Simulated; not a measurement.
# MnGa4: magnetic states, part 2 of 2

This session on MnGa4 sets out to test the held total moment.

DFT r2SCAN, scalar-relativistic, plane waves, PAW.

## (9) Held total moment: 3.75 μB

The input, input.yaml:

```yaml
crystal:
  lattice:
    - [-2.77186439, 2.77186439, 2.77186439]
    - [2.77186439, -2.77186439, 2.77186439]
    - [2.77186439, 2.77186439, -2.77186439]
  atoms:
    - { symbol: Mn, position: [0.0, 0.0, 0.0] }
    - { symbol: Ga, position: [0.0, 0.0, 0.5] }
    - { symbol: Ga, position: [0.0, 0.5, 0.0] }
    - { symbol: Ga, position: [0.5, 0.0, 0.0] }
    - { symbol: Ga, position: [0.5, 0.5, 0.5] }
basis:
  ecutwfc: 500
kpoints:
  mp_grid: { grid: [10, 10, 10] }
hamiltonian:
  xc: r2scan
scf:
  occupations: { method: gaussian, width: 0.1 }
  lower_state_search: "off"
output:
  forces: true
  stress: true
  eigenvalues: true
magnetization:
  spin_polarized: true
  initial_magnetization: 3.75
  spin_locking: { lock_magnetization: hard }
```

The run is started by

```console
> dft run input.yaml --threads 1 --pin off --max-ram 2560MiB --backend cpu --events-out ev --progress --plain --runs-dir out
```

The program printed (excerpt; [...] marks lines left out):

```text
Warning: This run holds its total moment fixed (magnetization.spin_locking.lock_magnetization: hard) and mixes its density by anderson or broyden (scf.mixing.algorithm, typed or taken by auto). Slabs with a fixed moment have converged under broyden above another state at the same moment, [...]
Warning: output.stress: scf.convergence.dr2_threshold = 1e-7 eV (the SCF's general default) is looser than the 5e-10 eV advised for a printed stress (1e-10 eV for each atom of the cell: 5). What an SCF threshold leaves in a stress goes as its square root, and in the free energy as the [...]
Warning: RAYON_NUM_THREADS=1 ignored (pool sized by the plan → 1); use --threads N
[...]
Pseudopotentials: kind: paw
Pseudopotential: Mn, paw, valence charge 15, recommended cutoff 500 eV (meta_gga), Mn.paw
Pseudopotential: Ga, paw, valence charge 13, recommended cutoff 500 eV (meta_gga), Ga.paw
Functional definition: r2SCAN
[...]
Crystal: 5 atoms, lattice volume = 85.188 Å³
Basis set: ecut = 500 eV, 2171 PW (Γ), exchange–correlation on 144×144×144 points (64 copies of the dense FFT grid, shifted against one another)
[...]
SCF converged after 17 iterations
Magnetization: 3.7500 μB (35.3750 up, 31.6250 down)
Absolute magnetization: 3.8417 μB (∫|ρ↑−ρ↓|, with the PAW one-centre terms)
Spin contamination: 0.1189 ħ² per cell (⟨S²⟩ above its minimum at these occupations)
Per-site moments (μB) at R_I (Å): [(2.819194915814572, 0.990208303254001), (0.03635722134498191, 0.990208303254001), (0.03635722134498228, 0.990208303254001), (0.03635722134497988, 0.990208303254001), (0.03635722134498149, 0.990208303254001)]
Free energy (F): -19064.371783 eV
[...]
E sigma→0 (E₀):  -19064.362416 eV
Entropy (-TS):   -0.018733 eV (-3.747 meV/atom)
Fermi energy:    10.704850 (↑ 11.513397, ↓ 9.896302) eV
[...]
--- Forces (eV/Å), atoms counted from 1 ---
  atom   1  Mn    -0.00000000     0.00000000    -0.00000000
  atom   2  Ga     0.00000000     0.00000000    -0.00000000
  atom   3  Ga     0.00000000    -0.00000000     0.00000000
  atom   4  Ga     0.00000000     0.00000000    -0.00000000
  atom   5  Ga     0.00000000    -0.00000000     0.00000000
[...]
--- Stress (GPa, compression-positive) ---
        9.178735      -0.000000       0.000000
        0.000000       9.178735       0.000000
        0.000000       0.000000       9.178735
  P = ⅓ Tr σ = 9.1787 GPa (91.787 kbar)
--- Band table (eV; the first three rows and the last of 94) ---
[...]
```

Wall time 1.9 min (1 thread of Intel Xeon at 2.50GHz (Skylake/Cascade Lake), shared host); peak memory 0.82 GiB.

Read-out: -3812.8725 eV/atom at zero smearing, pressure 9.18 GPa and no gap on the mesh. Site moments in spheres: Mn +2.82 μB; cell moment 3.75 μB. The log warns that the state wasn't tested for a lower one.

## (10) Held total moment: 4.38 μB

input.yaml, as its differences from that of step 9:

```diff
@@ -26,3 +26,3 @@
   spin_polarized: true
-  initial_magnetization: 3.75
+  initial_magnetization: 4.38
   spin_locking: { lock_magnetization: hard }
```

The run is started by

```console
> dft run input.yaml --threads 1 --pin off --max-ram 2560MiB --backend cpu --events-out ev --progress --plain --runs-dir out
```

The program printed (excerpt; [...] marks lines left out):

```text
Warning: This run holds its total moment fixed (magnetization.spin_locking.lock_magnetization: hard) and mixes its density by anderson or broyden (scf.mixing.algorithm, typed or taken by auto). Slabs with a fixed moment have converged under broyden above another state at the same moment, [...]
Warning: output.stress: scf.convergence.dr2_threshold = 1e-7 eV (the SCF's general default) is looser than the 5e-10 eV advised for a printed stress (1e-10 eV for each atom of the cell: 5). What an SCF threshold leaves in a stress goes as its square root, and in the free energy as the [...]
Warning: RAYON_NUM_THREADS=1 ignored (pool sized by the plan → 1); use --threads N
[...]
[... 4 set-up lines as earlier in the session ...]
[...]
Crystal: 5 atoms, lattice volume = 85.188 Å³
Basis set: ecut = 500 eV, 2171 PW (Γ), exchange–correlation on 144×144×144 points (64 copies of the dense FFT grid, shifted against one another)
[...]
SCF converged after 19 iterations
Magnetization: 4.3800 μB (35.6900 up, 31.3100 down)
Absolute magnetization: 4.3981 μB (∫|ρ↑−ρ↓|, with the PAW one-centre terms)
Spin contamination: 0.1041 ħ² per cell (⟨S²⟩ above its minimum at these occupations)
Per-site moments (μB) at R_I (Å): [(3.0871910899173556, 0.990208303254001), (0.06417939627879612, 0.990208303254001), (0.06417939627879657, 0.990208303254001), (0.06417939627879728, 0.990208303254001), (0.06417939627879565, 0.990208303254001)]
Free energy (F): -19063.830921 eV
[...]
E sigma→0 (E₀):  -19063.821328 eV
Entropy (-TS):   -0.019185 eV (-3.837 meV/atom)
Fermi energy:    10.771207 (↑ 11.690881, ↓ 9.851532) eV
[...]
--- Forces (eV/Å), atoms counted from 1 ---
  atom   1  Mn    -0.00000000     0.00000000    -0.00000000
  atom   2  Ga     0.00000000     0.00000000     0.00000000
  atom   3  Ga     0.00000000    -0.00000000     0.00000000
  atom   4  Ga     0.00000000    -0.00000000     0.00000000
  atom   5  Ga     0.00000000     0.00000000     0.00000000
[...]
--- Stress (GPa, compression-positive) ---
       11.383108      -0.000000      -0.000000
       -0.000000      11.383108      -0.000000
        0.000000      -0.000000      11.383108
  P = ⅓ Tr σ = 11.3831 GPa (113.831 kbar)
--- Band table (eV; the first three rows and the last of 94) ---
[...]
```

Run time: 2.2 min. Hardware: 1 thread of Intel Xeon at 2.50GHz (Skylake/Cascade Lake), shared host; peak memory 0.83 GiB.

Result: -3812.7643 eV/atom at zero smearing, pressure 11.38 GPa and no gap on the mesh. Site moments in spheres: Mn +3.09, Ga +0.06 (×4) μB; cell moment 4.38 μB. The log warns that the state wasn't tested for a lower one.

## (11) Held total moment: 5 μB

input.yaml, as its differences from that of step 10:

```diff
@@ -26,3 +26,3 @@
   spin_polarized: true
-  initial_magnetization: 4.38
+  initial_magnetization: 5.0
   spin_locking: { lock_magnetization: hard }
```

The run is started by

```console
> dft run input.yaml --threads 1 --pin off --max-ram 2560MiB --backend cpu --events-out ev --progress --plain --runs-dir out
```

The program printed (excerpt; [...] marks lines left out):

```text
Warning: This run holds its total moment fixed (magnetization.spin_locking.lock_magnetization: hard) and mixes its density by anderson or broyden (scf.mixing.algorithm, typed or taken by auto). Slabs with a fixed moment have converged under broyden above another state at the same moment, [...]
Warning: output.stress: scf.convergence.dr2_threshold = 1e-7 eV (the SCF's general default) is looser than the 5e-10 eV advised for a printed stress (1e-10 eV for each atom of the cell: 5). What an SCF threshold leaves in a stress goes as its square root, and in the free energy as the [...]
Warning: RAYON_NUM_THREADS=1 ignored (pool sized by the plan → 1); use --threads N
[...]
[... 4 set-up lines as earlier in the session ...]
[...]
Crystal: 5 atoms, lattice volume = 85.188 Å³
Basis set: ecut = 500 eV, 2171 PW (Γ), exchange–correlation on 144×144×144 points (64 copies of the dense FFT grid, shifted against one another)
[...]
SCF converged after 17 iterations
Magnetization: 5.0000 μB (36.0000 up, 31.0000 down)
Absolute magnetization: 5.0000 μB (∫|ρ↑−ρ↓|, with the PAW one-centre terms)
Spin contamination: 0.0780 ħ² per cell (⟨S²⟩ above its minimum at these occupations)
Per-site moments (μB) at R_I (Å): [(3.335423414785686, 0.990208303254001), (0.09812805248559185, 0.990208303254001), (0.09812805248559177, 0.990208303254001), (0.09812805248559248, 0.990208303254001), (0.09812805248559144, 0.990208303254001)]
Free energy (F): -19063.218435 eV
[...]
E sigma→0 (E₀):  -19063.211040 eV
Entropy (-TS):   -0.014789 eV (-2.958 meV/atom)
Fermi energy:    10.874727 (↑ 11.944054, ↓ 9.805399) eV
[...]
--- Forces (eV/Å), atoms counted from 1 ---
  atom   1  Mn    -0.00000000     0.00000000     0.00000000
  atom   2  Ga     0.00000000     0.00000000    -0.00000000
  atom   3  Ga     0.00000000     0.00000000     0.00000000
  atom   4  Ga     0.00000000    -0.00000000    -0.00000000
  atom   5  Ga     0.00000000    -0.00000000     0.00000000
[...]
--- Stress (GPa, compression-positive) ---
       14.326776       0.000000       0.000000
       -0.000000      14.326776       0.000000
       -0.000000      -0.000000      14.326776
  P = ⅓ Tr σ = 14.3268 GPa (143.268 kbar)
--- Band table (eV; the first three rows and the last of 94) ---
[...]
```

Wall time 2 min (1 thread of Intel Xeon at 2.50GHz (Skylake/Cascade Lake), shared host); peak memory 0.8 GiB.

This run gives -3812.6422 eV/atom at zero smearing, pressure 14.33 GPa and no gap on the mesh. Site moments in spheres: Mn +3.34, Ga +0.10 (×4) μB; cell moment 5.00 μB. The log warns that the state wasn't tested for a lower one.

## (12) The sweep of the held total moment side by side

The total moment of the cell is held at each value, at fixed atoms.

| held moment (μB/cell) | energy above the lowest (meV/atom) | pressure (GPa) |
| --- | --- | --- |
| 0.00 | 24.6 | -1.0 |
| 0.62 | 0.00 | -0.2 |
| 1.25 | 13.6 | 1.1 |
| 1.88 | 52.3 | 3.1 |
| 2.50 | 92.2 | 5.2 |
| 3.12 | 158 | 7.1 |
| 3.75 | 249 | 9.2 |
| 4.38 | 357 | 11.4 |
| 5.00 | 479 | 14.3 |

## (13) What came out

This closing draws on all 2 parts.

| quantity | value |
| --- | --- |
| held moment of lowest energy | 0.62 μB/cell |

**Reading.** The energy is lowest at 0.62 μB per cell on this grid, 24.6 meV/atom under the state without net moment. The pressure climbs by 15.3 GPa from the first to the last point: a larger moment wants a larger cell.
